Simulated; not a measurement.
# CH2As (quartet): PBE, BLYP, r2SCAN, B97M-V, PBE0, B3LYP over vertical spin and charge gaps, def2-QZVPP

Aim: run CH2As (quartet) with these functionals over vertical spin and charge gaps, and hold them against the top wave-function level at the same points.

Computed with an electronic-structure code, Gaussian basis. Level: def2-QZVPP, all electrons in the functionals.

Plan: PBE, BLYP, r2SCAN, B97M-V, PBE0, B3LYP, at charge 0, quartet; charge 0, doublet; charge 0, sextet; charge 1, triplet; charge 1, quintet.

10 further runs of the same task are left out: 10 set aside as unsound or not needed.

### 1 The system

The geometry is a PBE0/def2-TZVP stationary point (not a proven minimum). No spin-orbit coupling is included. The filled d shell of As may be among the frozen orbitals whatever the setting's name suggests; the logs give the count.

4 atoms, charge 0, spin multiplicity 4.

Atoms are counted from 1 here; the program's logs count them from 0.

Bond lengths: C1–As2 2.112 Å, As2–H3 1.516 Å, As2–H4 1.516 Å. Angles: C1–As2–H3 130.1°, C1–As2–H4 130.1°, H3–As2–H4 99.8°.

No dispersion term is added; B97M-V holds VV10 nonlocal correlation. B3LYP takes the VWN-RPA correlation.

The geometry shown and the zero of energy belong to the point charge 0, quartet. The yardstick, RCCSD(T), and other wave-function levels (R restricted, U unrestricted, valence and pair active spaces) come from earlier runs.

### 2 PBE, charge 0, quartet

in.yaml reads:

```yaml
crystal:
  periodic: [false, false, false]
  atoms:
    - {symbol: C, position_ang: [0.000000, 0.000000, 1.849086]}
    - {symbol: As, position_ang: [0.000000, 0.000000, -0.263069]}
    - {symbol: H, position_ang: [0.000000, 1.159482, -1.239794]}
    - {symbol: H, position_ang: [0.000000, -1.159482, -1.239794]}
basis:
  gaussian: {orbitals: "def2-QZVPP.json"}
magnetization: {spin_polarized: true, initial_magnetization: 3}
hamiltonian: {xc: {name: PBE}}
output: {orbitals: {seedname: orbitals}}
```

Command:

```bash
dft run in.yaml --threads 1 --pin off --events-out ev --progress --plain --max-ram 2393MiB
```

What it wrote, cut to the lines that bear on the results:

```text
Functional definition: PBE
  name "PBE"
  cite "Perdew, Burke & Ernzerhof, Phys. Rev. Lett. 77, 3865 (1996) doi:10.1103/PhysRevLett.77.3865"
  parent pbe
[...]
786 factors; their error is unknown
[...]
mean field -61894.44020188 eV, -2274.5787238609 hartree, gradient 2.5e-5 eV, S^2 3.758772; 7 other end points of the search recorded, 0 dependent functions left out
reference -61894.44024220 eV, -2274.5787253425 hartree; 22, 19 occupied and 184, 187 virtual orbitals, 786 factors
Total energy: -61894.44024220 eV, -2274.5787253425 hartree
```

Wall time 13 s (1 thread of Arm Neoverse V2, shared host); peak memory 0.37 GiB.

From the report: ⟨S²⟩ of the determinant 3.759 (pure quartet: 3.75).

### 3 PBE, charge 0, doublet

in.yaml: that of step 2 with these lines changed.

```diff
@@ -9,3 +9,3 @@
   gaussian: {orbitals: "def2-QZVPP.json"}
-magnetization: {spin_polarized: true, initial_magnetization: 3}
+magnetization: {spin_polarized: true, initial_magnetization: 1}
 hamiltonian: {xc: {name: PBE}}
```

Launched as before.

What it wrote, cut to the lines that bear on the results:

```text
Functional definition: PBE
  name "PBE"
  cite "Perdew, Burke & Ernzerhof, Phys. Rev. Lett. 77, 3865 (1996) doi:10.1103/PhysRevLett.77.3865"
  parent pbe
[...]
786 factors; their error is unknown
[...]
mean field -61895.91587503 eV, -2274.6329538486 hartree, gradient 1.8e-5 eV, S^2 0.833182; 5 other end points of the search recorded, 0 dependent functions left out
reference -61895.91591193 eV, -2274.6329552046 hartree; 21, 20 occupied and 185, 186 virtual orbitals, 786 factors
Total energy: -61895.91591193 eV, -2274.6329552046 hartree
```

It took 12 s on 1 thread of Arm Neoverse V2, shared host; peak memory 0.37 GiB.

From the report: ⟨S²⟩ of the determinant 0.833 (pure doublet: 0.75).

From charge 0, quartet: -34.0 kcal/mol.

### 4 PBE, charge 0, sextet

in.yaml: that of step 3 with these lines changed.

```diff
@@ -9,3 +9,3 @@
   gaussian: {orbitals: "def2-QZVPP.json"}
-magnetization: {spin_polarized: true, initial_magnetization: 1}
+magnetization: {spin_polarized: true, initial_magnetization: 5}
 hamiltonian: {xc: {name: PBE}}
```

Launched as before.

What it wrote, cut to the lines that bear on the results:

```text
Functional definition: PBE
  name "PBE"
  cite "Perdew, Burke & Ernzerhof, Phys. Rev. Lett. 77, 3865 (1996) doi:10.1103/PhysRevLett.77.3865"
  parent pbe
[...]
786 factors; their error is unknown
[...]
mean field -61891.02116178 eV, -2274.4530764546 hartree, gradient 1.5e-5 eV, S^2 8.754337; 0 other end points of the search recorded, 0 dependent functions left out
reference -61891.02120585 eV, -2274.4530780742 hartree; 23, 18 occupied and 183, 188 virtual orbitals, 786 factors
Total energy: -61891.02120585 eV, -2274.4530780742 hartree
```

Run time: 3.8 s. Hardware: 1 thread of Arm Neoverse V2, shared host.

From the report: ⟨S²⟩ of the determinant 8.754 (pure sextet: 8.75).

From charge 0, quartet: +78.8 kcal/mol.

### 5 PBE, charge 1, triplet

in.yaml: that of step 4 with these lines changed.

```diff
@@ -9,3 +9,4 @@
   gaussian: {orbitals: "def2-QZVPP.json"}
-magnetization: {spin_polarized: true, initial_magnetization: 5}
+total_charge: 1
+magnetization: {spin_polarized: true, initial_magnetization: 2}
 hamiltonian: {xc: {name: PBE}}
```

Launched as before.

What it wrote, cut to the lines that bear on the results:

```text
Functional definition: PBE
  name "PBE"
  cite "Perdew, Burke & Ernzerhof, Phys. Rev. Lett. 77, 3865 (1996) doi:10.1103/PhysRevLett.77.3865"
  parent pbe
[...]
786 factors; their error is unknown
[...]
mean field -61886.58234678 eV, -2274.2899530121 hartree, gradient 6.4e-6 eV, S^2 2.005420; 6 other end points of the search recorded, 0 dependent functions left out
reference -61886.58239051 eV, -2274.2899546190 hartree; 21, 19 occupied and 185, 187 virtual orbitals, 786 factors
Total energy: -61886.58239051 eV, -2274.2899546190 hartree
```

Wall time 13 s (1 thread of Arm Neoverse V2, shared host); peak memory 0.37 GiB.

From the report: ⟨S²⟩ of the determinant 2.005 (pure triplet: 2.00).

From charge 0, quartet: +181.2 kcal/mol.

### 6 PBE, charge 1, quintet

in.yaml: that of step 5 with these lines changed.

```diff
@@ -10,3 +10,3 @@
 total_charge: 1
-magnetization: {spin_polarized: true, initial_magnetization: 2}
+magnetization: {spin_polarized: true, initial_magnetization: 4}
 hamiltonian: {xc: {name: PBE}}
```

The command is unchanged.

What it wrote, cut to the lines that bear on the results:

```text
Functional definition: PBE
  name "PBE"
  cite "Perdew, Burke & Ernzerhof, Phys. Rev. Lett. 77, 3865 (1996) doi:10.1103/PhysRevLett.77.3865"
  parent pbe
[...]
786 factors; their error is unknown
[...]
mean field -61884.41519775 eV, -2274.2103117541 hartree, gradient 7.0e-6 eV, S^2 6.003654; 0 other end points of the search recorded, 0 dependent functions left out
reference -61884.41524339 eV, -2274.2103134313 hartree; 22, 18 occupied and 184, 188 virtual orbitals, 786 factors
Total energy: -61884.41524339 eV, -2274.2103134313 hartree
```

It took 3.8 s on 1 thread of Arm Neoverse V2, shared host.

From the report: ⟨S²⟩ of the determinant 6.004 (pure quintet: 6.00).

From charge 0, quartet: +231.2 kcal/mol.

### 7 BLYP, charge 0, quartet

in.yaml: that of step 6 with these lines changed.

```diff
@@ -9,5 +9,3 @@
   gaussian: {orbitals: "def2-QZVPP.json"}
-total_charge: 1
-magnetization: {spin_polarized: true, initial_magnetization: 4}
-hamiltonian: {xc: {name: PBE}}
-output: {orbitals: {seedname: orbitals}}
+magnetization: {spin_polarized: true, initial_magnetization: 3}
+hamiltonian: {xc: {name: BLYP}}
```

The command is unchanged.

What it wrote, cut to the lines that bear on the results:

```text
Functional definition: BLYP
  name "BLYP"
  cite "Becke, Phys. Rev. A 38, 3098 (1988) doi:10.1103/PhysRevA.38.3098"
  cite "Lee, Yang & Parr, Phys. Rev. B 37, 785 (1988) doi:10.1103/PhysRevB.37.785"
[...]
786 factors; their error is unknown
[...]
mean field -61906.05898231 eV, -2275.0057061659 hartree, gradient 2.1e-5 eV, S^2 3.756912; 6 other end points of the search recorded, 0 dependent functions left out
reference -61906.05928422 eV, -2275.0057172612 hartree; 22, 19 occupied and 184, 187 virtual orbitals, 786 factors
Total energy: -61906.05928422 eV, -2275.0057172612 hartree
```

It took 13 s on 1 thread of Arm Neoverse V2, shared host; peak memory 0.37 GiB.

From the report: ⟨S²⟩ of the determinant 3.757 (pure quartet: 3.75).

### 8 BLYP, charge 0, doublet

in.yaml: that of step 7 with these lines changed.

```diff
@@ -9,3 +9,3 @@
   gaussian: {orbitals: "def2-QZVPP.json"}
-magnetization: {spin_polarized: true, initial_magnetization: 3}
+magnetization: {spin_polarized: true, initial_magnetization: 1}
 hamiltonian: {xc: {name: BLYP}}
```

Launched as before.

What it wrote, cut to the lines that bear on the results:

```text
Functional definition: BLYP
  name "BLYP"
  cite "Becke, Phys. Rev. A 38, 3098 (1988) doi:10.1103/PhysRevA.38.3098"
  cite "Lee, Yang & Parr, Phys. Rev. B 37, 785 (1988) doi:10.1103/PhysRevB.37.785"
[...]
786 factors; their error is unknown
[...]
mean field -61907.62889053 eV, -2275.0633992290 hartree, gradient 2.5e-5 eV, S^2 0.802868; 5 other end points of the search recorded, 0 dependent functions left out
reference -61907.62917967 eV, -2275.0634098546 hartree; 21, 20 occupied and 185, 186 virtual orbitals, 786 factors
Total energy: -61907.62917967 eV, -2275.0634098546 hartree
```

Wall time 12 s (1 thread of Arm Neoverse V2, shared host); peak memory 0.37 GiB.

From the report: ⟨S²⟩ of the determinant 0.803 (pure doublet: 0.75).

From charge 0, quartet: -36.2 kcal/mol.

### 9 BLYP, charge 0, sextet

in.yaml: that of step 8 with these lines changed.

```diff
@@ -9,3 +9,3 @@
   gaussian: {orbitals: "def2-QZVPP.json"}
-magnetization: {spin_polarized: true, initial_magnetization: 1}
+magnetization: {spin_polarized: true, initial_magnetization: 5}
 hamiltonian: {xc: {name: BLYP}}
```

Same command.

What it wrote, cut to the lines that bear on the results:

```text
Functional definition: BLYP
  name "BLYP"
  cite "Becke, Phys. Rev. A 38, 3098 (1988) doi:10.1103/PhysRevA.38.3098"
  cite "Lee, Yang & Parr, Phys. Rev. B 37, 785 (1988) doi:10.1103/PhysRevB.37.785"
[...]
786 factors; their error is unknown
[...]
mean field -61902.42645274 eV, -2274.8722131666 hartree, gradient 1.5e-5 eV, S^2 8.754703; 0 other end points of the search recorded, 0 dependent functions left out
reference -61902.42675182 eV, -2274.8722241576 hartree; 23, 18 occupied and 183, 188 virtual orbitals, 786 factors
Total energy: -61902.42675182 eV, -2274.8722241576 hartree
```

Wall time 3.7 s (1 thread of Arm Neoverse V2, shared host).

From the report: ⟨S²⟩ of the determinant 8.755 (pure sextet: 8.75).

From charge 0, quartet: +83.8 kcal/mol.

### 10 BLYP, charge 1, triplet

in.yaml: that of step 9 with these lines changed.

```diff
@@ -9,3 +9,4 @@
   gaussian: {orbitals: "def2-QZVPP.json"}
-magnetization: {spin_polarized: true, initial_magnetization: 5}
+total_charge: 1
+magnetization: {spin_polarized: true, initial_magnetization: 2}
 hamiltonian: {xc: {name: BLYP}}
```

The command is unchanged.

What it wrote, cut to the lines that bear on the results:

```text
Functional definition: BLYP
  name "BLYP"
  cite "Becke, Phys. Rev. A 38, 3098 (1988) doi:10.1103/PhysRevA.38.3098"
  cite "Lee, Yang & Parr, Phys. Rev. B 37, 785 (1988) doi:10.1103/PhysRevB.37.785"
[...]
786 factors; their error is unknown
[...]
mean field -61898.39863425 eV, -2274.7241935672 hartree, gradient 1.0e-5 eV, S^2 2.004207; 9 other end points of the search recorded, 0 dependent functions left out
reference -61898.39893704 eV, -2274.7242046944 hartree; 21, 19 occupied and 185, 187 virtual orbitals, 786 factors
Total energy: -61898.39893704 eV, -2274.7242046944 hartree
```

Run time: 21 s. Hardware: 1 thread of Arm Neoverse V2, shared host; peak memory 0.4 GiB.

From the report: ⟨S²⟩ of the determinant 2.004 (pure triplet: 2.00).

From charge 0, quartet: +176.7 kcal/mol.

### 11 BLYP, charge 1, quintet

in.yaml: that of step 10 with these lines changed.

```diff
@@ -10,3 +10,3 @@
 total_charge: 1
-magnetization: {spin_polarized: true, initial_magnetization: 2}
+magnetization: {spin_polarized: true, initial_magnetization: 4}
 hamiltonian: {xc: {name: BLYP}}
```

The command is unchanged.

What it wrote, cut to the lines that bear on the results:

```text
Functional definition: BLYP
  name "BLYP"
  cite "Becke, Phys. Rev. A 38, 3098 (1988) doi:10.1103/PhysRevA.38.3098"
  cite "Lee, Yang & Parr, Phys. Rev. B 37, 785 (1988) doi:10.1103/PhysRevB.37.785"
[...]
786 factors; their error is unknown
[...]
mean field -61895.96384447 eV, -2274.6347166931 hartree, gradient 3.3e-5 eV, S^2 6.002905; 3 other end points of the search recorded, 0 dependent functions left out
reference -61895.96414347 eV, -2274.6347276812 hartree; 22, 18 occupied and 184, 188 virtual orbitals, 786 factors
Total energy: -61895.96414347 eV, -2274.6347276812 hartree
```

It took 8.5 s on 1 thread of Arm Neoverse V2, shared host; peak memory 0.36 GiB.

From the report: ⟨S²⟩ of the determinant 6.003 (pure quintet: 6.00).

From charge 0, quartet: +232.8 kcal/mol.

### 12 r2SCAN, charge 0, quartet

in.yaml: that of step 11 with these lines changed.

```diff
@@ -9,4 +9,3 @@
   gaussian: {orbitals: "def2-QZVPP.json"}
-total_charge: 1
-magnetization: {spin_polarized: true, initial_magnetization: 4}
-hamiltonian: {xc: {name: BLYP}}
+magnetization: {spin_polarized: true, initial_magnetization: 3}
+hamiltonian: {xc: {name: r2SCAN}}
```

Launched as before.

What it wrote, cut to the lines that bear on the results:

```text
Functional definition: r2SCAN
  name "r2SCAN"
  cite "Furness, Kaplan, Ning, Perdew & Sun, J. Phys. Chem. Lett. 11, 8208 (2020) doi:10.1021/acs.jpclett.0c02405"
  cite "Furness, Kaplan, Ning, Perdew & Sun, J. Phys. Chem. Lett. 11, 9248 (2020) doi:10.1021/acs.jpclett.0c03077"
  parent r2scan
[...]
786 factors; their error is unknown
[...]
mean field -61904.22548917 eV, -2274.9383265360 hartree, gradient 3.9e-5 eV, S^2 3.770711; 1 other end points of the search recorded, 0 dependent functions left out
reference -61904.22550489 eV, -2274.9383271136 hartree; 22, 19 occupied and 184, 187 virtual orbitals, 786 factors
Total energy: -61904.22550489 eV, -2274.9383271136 hartree
```

It took 10 s on 1 thread of Arm Neoverse V2, shared host; peak memory 0.26 GiB.

From the report: ⟨S²⟩ of the determinant 3.771 (pure quartet: 3.75).

### 13 r2SCAN, charge 0, doublet

in.yaml: that of step 12 with these lines changed.

```diff
@@ -9,3 +9,3 @@
   gaussian: {orbitals: "def2-QZVPP.json"}
-magnetization: {spin_polarized: true, initial_magnetization: 3}
+magnetization: {spin_polarized: true, initial_magnetization: 1}
 hamiltonian: {xc: {name: r2SCAN}}
```

Launched as before.

What it wrote, cut to the lines that bear on the results:

```text
Functional definition: r2SCAN
  name "r2SCAN"
  cite "Furness, Kaplan, Ning, Perdew & Sun, J. Phys. Chem. Lett. 11, 8208 (2020) doi:10.1021/acs.jpclett.0c02405"
  cite "Furness, Kaplan, Ning, Perdew & Sun, J. Phys. Chem. Lett. 11, 9248 (2020) doi:10.1021/acs.jpclett.0c03077"
  parent r2scan
[...]
786 factors; their error is unknown
[...]
mean field -61905.45808542 eV, -2274.9836236125 hartree, gradient 5.7e-5 eV, S^2 1.008767; 2 other end points of the search recorded, 0 dependent functions left out
reference -61905.45810061 eV, -2274.9836241707 hartree; 21, 20 occupied and 185, 186 virtual orbitals, 786 factors
Total energy: -61905.45810061 eV, -2274.9836241707 hartree
```

Wall time 14 s (1 thread of Arm Neoverse V2, shared host); peak memory 0.39 GiB.

From the report: ⟨S²⟩ of the determinant 1.009 (pure doublet: 0.75).

From charge 0, quartet: -28.4 kcal/mol.

### 14 r2SCAN, charge 0, sextet

in.yaml: that of step 13 with these lines changed.

```diff
@@ -9,3 +9,3 @@
   gaussian: {orbitals: "def2-QZVPP.json"}
-magnetization: {spin_polarized: true, initial_magnetization: 1}
+magnetization: {spin_polarized: true, initial_magnetization: 5}
 hamiltonian: {xc: {name: r2SCAN}}
```

Same command.

What it wrote, cut to the lines that bear on the results:

```text
Functional definition: r2SCAN
  name "r2SCAN"
  cite "Furness, Kaplan, Ning, Perdew & Sun, J. Phys. Chem. Lett. 11, 8208 (2020) doi:10.1021/acs.jpclett.0c02405"
  cite "Furness, Kaplan, Ning, Perdew & Sun, J. Phys. Chem. Lett. 11, 9248 (2020) doi:10.1021/acs.jpclett.0c03077"
  parent r2scan
[...]
786 factors; their error is unknown
[...]
mean field -61901.08368191 eV, -2274.8228672486 hartree, gradient 6.9e-5 eV, S^2 8.761467; 0 other end points of the search recorded, 0 dependent functions left out
reference -61901.08369835 eV, -2274.8228678530 hartree; 23, 18 occupied and 183, 188 virtual orbitals, 786 factors
Total energy: -61901.08369835 eV, -2274.8228678530 hartree
```

It took 8.5 s on 1 thread of Arm Neoverse V2, shared host; peak memory 0.26 GiB.

From the report: ⟨S²⟩ of the determinant 8.761 (pure sextet: 8.75).

From charge 0, quartet: +72.5 kcal/mol.

### 15 r2SCAN, charge 1, triplet

in.yaml: that of step 14 with these lines changed.

```diff
@@ -9,3 +9,4 @@
   gaussian: {orbitals: "def2-QZVPP.json"}
-magnetization: {spin_polarized: true, initial_magnetization: 5}
+total_charge: 1
+magnetization: {spin_polarized: true, initial_magnetization: 2}
 hamiltonian: {xc: {name: r2SCAN}}
```

Launched as before.

What it wrote, cut to the lines that bear on the results:

```text
Functional definition: r2SCAN
  name "r2SCAN"
  cite "Furness, Kaplan, Ning, Perdew & Sun, J. Phys. Chem. Lett. 11, 8208 (2020) doi:10.1021/acs.jpclett.0c02405"
  cite "Furness, Kaplan, Ning, Perdew & Sun, J. Phys. Chem. Lett. 11, 9248 (2020) doi:10.1021/acs.jpclett.0c03077"
  parent r2scan
[...]
786 factors; their error is unknown
[...]
mean field -61896.12637559 eV, -2274.6406896016 hartree, gradient 6.5e-6 eV, S^2 2.010994; 6 other end points of the search recorded, 0 dependent functions left out
reference -61896.12639132 eV, -2274.6406901795 hartree; 21, 19 occupied and 185, 187 virtual orbitals, 786 factors
Total energy: -61896.12639132 eV, -2274.6406901795 hartree
```

Run time: 44 s. Hardware: 1 thread of Arm Neoverse V2, shared host; peak memory 0.48 GiB.

From the report: ⟨S²⟩ of the determinant 2.011 (pure triplet: 2.00).

From charge 0, quartet: +186.8 kcal/mol.

### 16 r2SCAN, charge 1, quintet

in.yaml: that of step 15 with these lines changed.

```diff
@@ -10,3 +10,3 @@
 total_charge: 1
-magnetization: {spin_polarized: true, initial_magnetization: 2}
+magnetization: {spin_polarized: true, initial_magnetization: 4}
 hamiltonian: {xc: {name: r2SCAN}}
```

Same command.

What it wrote, cut to the lines that bear on the results:

```text
Functional definition: r2SCAN
  name "r2SCAN"
  cite "Furness, Kaplan, Ning, Perdew & Sun, J. Phys. Chem. Lett. 11, 8208 (2020) doi:10.1021/acs.jpclett.0c02405"
  cite "Furness, Kaplan, Ning, Perdew & Sun, J. Phys. Chem. Lett. 11, 9248 (2020) doi:10.1021/acs.jpclett.0c03077"
  parent r2scan
[...]
786 factors; their error is unknown
[...]
mean field -61894.44857842 eV, -2274.5790316931 hartree, gradient 3.1e-5 eV, S^2 6.008416; 0 other end points of the search recorded, 0 dependent functions left out
reference -61894.44859493 eV, -2274.5790322995 hartree; 22, 18 occupied and 184, 188 virtual orbitals, 786 factors
Total energy: -61894.44859493 eV, -2274.5790322995 hartree
```

It took 8 s on 1 thread of Arm Neoverse V2, shared host; peak memory 0.26 GiB.

From the report: ⟨S²⟩ of the determinant 6.008 (pure quintet: 6.00).

From charge 0, quartet: +225.5 kcal/mol.

### 17 B97M-V, charge 0, quartet

in.yaml: that of step 16 with these lines changed.

```diff
@@ -9,4 +9,3 @@
   gaussian: {orbitals: "def2-QZVPP.json"}
-total_charge: 1
-magnetization: {spin_polarized: true, initial_magnetization: 4}
-hamiltonian: {xc: {name: r2SCAN}}
+magnetization: {spin_polarized: true, initial_magnetization: 3}
+hamiltonian: {xc: {name: B97M-V}}
```

The command is unchanged.

What it wrote, cut to the lines that bear on the results:

```text
Functional definition: B97M-V
  name "B97M-V"
  cite "Mardirossian & Head-Gordon, J. Chem. Phys. 142, 074111 (2015) doi:10.1063/1.4907719"
  cite "Becke, J. Chem. Phys. 107, 8554 (1997) doi:10.1063/1.475007"
  cite "Vydrov & Van Voorhis, J. Chem. Phys. 133, 244103 (2010) doi:10.1063/1.3521275"
  # Of w^i u^j: cxij and so on, Table III.
[...]
  gx(w, u) = cx00 + cx01*u + cx02*u^2 + (cx10 + cx11*u)*w
[...]
  gos(w, u) = cos00 + cos01*u + cos03*u^3 + cos10*w + cos32*w^3*u^2
[...]
      + integral(e_c_pw_mod_opposite_spin*gos(b97_w_opposite, b97_u_opposite)) + vv10(b, c)
786 factors; their error is unknown
[...]
mean field -61893.75835268 eV, -2274.5536663648 hartree, gradient 2.5e-5 eV, S^2 3.763678; 6 other end points of the search recorded, 0 dependent functions left out
reference -61893.75841149 eV, -2274.5536685260 hartree; 22, 19 occupied and 184, 187 virtual orbitals, 786 factors
Total energy: -61893.75841149 eV, -2274.5536685260 hartree
```

Run time: 46 s. Hardware: 1 thread of Arm Neoverse V2, shared host; peak memory 0.48 GiB.

From the report: ⟨S²⟩ of the determinant 3.764 (pure quartet: 3.75).

### 18 B97M-V, charge 0, doublet

in.yaml: that of step 17 with these lines changed.

```diff
@@ -9,3 +9,3 @@
   gaussian: {orbitals: "def2-QZVPP.json"}
-magnetization: {spin_polarized: true, initial_magnetization: 3}
+magnetization: {spin_polarized: true, initial_magnetization: 1}
 hamiltonian: {xc: {name: B97M-V}}
```

The command is unchanged.

What it wrote, cut to the lines that bear on the results:

```text
Functional definition: B97M-V
  name "B97M-V"
  cite "Mardirossian & Head-Gordon, J. Chem. Phys. 142, 074111 (2015) doi:10.1063/1.4907719"
  cite "Becke, J. Chem. Phys. 107, 8554 (1997) doi:10.1063/1.475007"
  cite "Vydrov & Van Voorhis, J. Chem. Phys. 133, 244103 (2010) doi:10.1063/1.3521275"
  # Of w^i u^j: cxij and so on, Table III.
[...]
  gx(w, u) = cx00 + cx01*u + cx02*u^2 + (cx10 + cx11*u)*w
[...]
  gos(w, u) = cos00 + cos01*u + cos03*u^3 + cos10*w + cos32*w^3*u^2
[...]
      + integral(e_c_pw_mod_opposite_spin*gos(b97_w_opposite, b97_u_opposite)) + vv10(b, c)
786 factors; their error is unknown
[...]
mean field -61895.08840949 eV, -2274.6025450510 hartree, gradient 1.9e-5 eV, S^2 0.984781; 2 other end points of the search recorded, 0 dependent functions left out
reference -61895.08846582 eV, -2274.6025471210 hartree; 21, 20 occupied and 185, 186 virtual orbitals, 786 factors
Total energy: -61895.08846582 eV, -2274.6025471210 hartree
```

It took 21 s on 1 thread of Arm Neoverse V2, shared host; peak memory 0.32 GiB.

From the report: ⟨S²⟩ of the determinant 0.985 (pure doublet: 0.75).

From charge 0, quartet: -30.7 kcal/mol.

(Continued in part 2 of 2.)
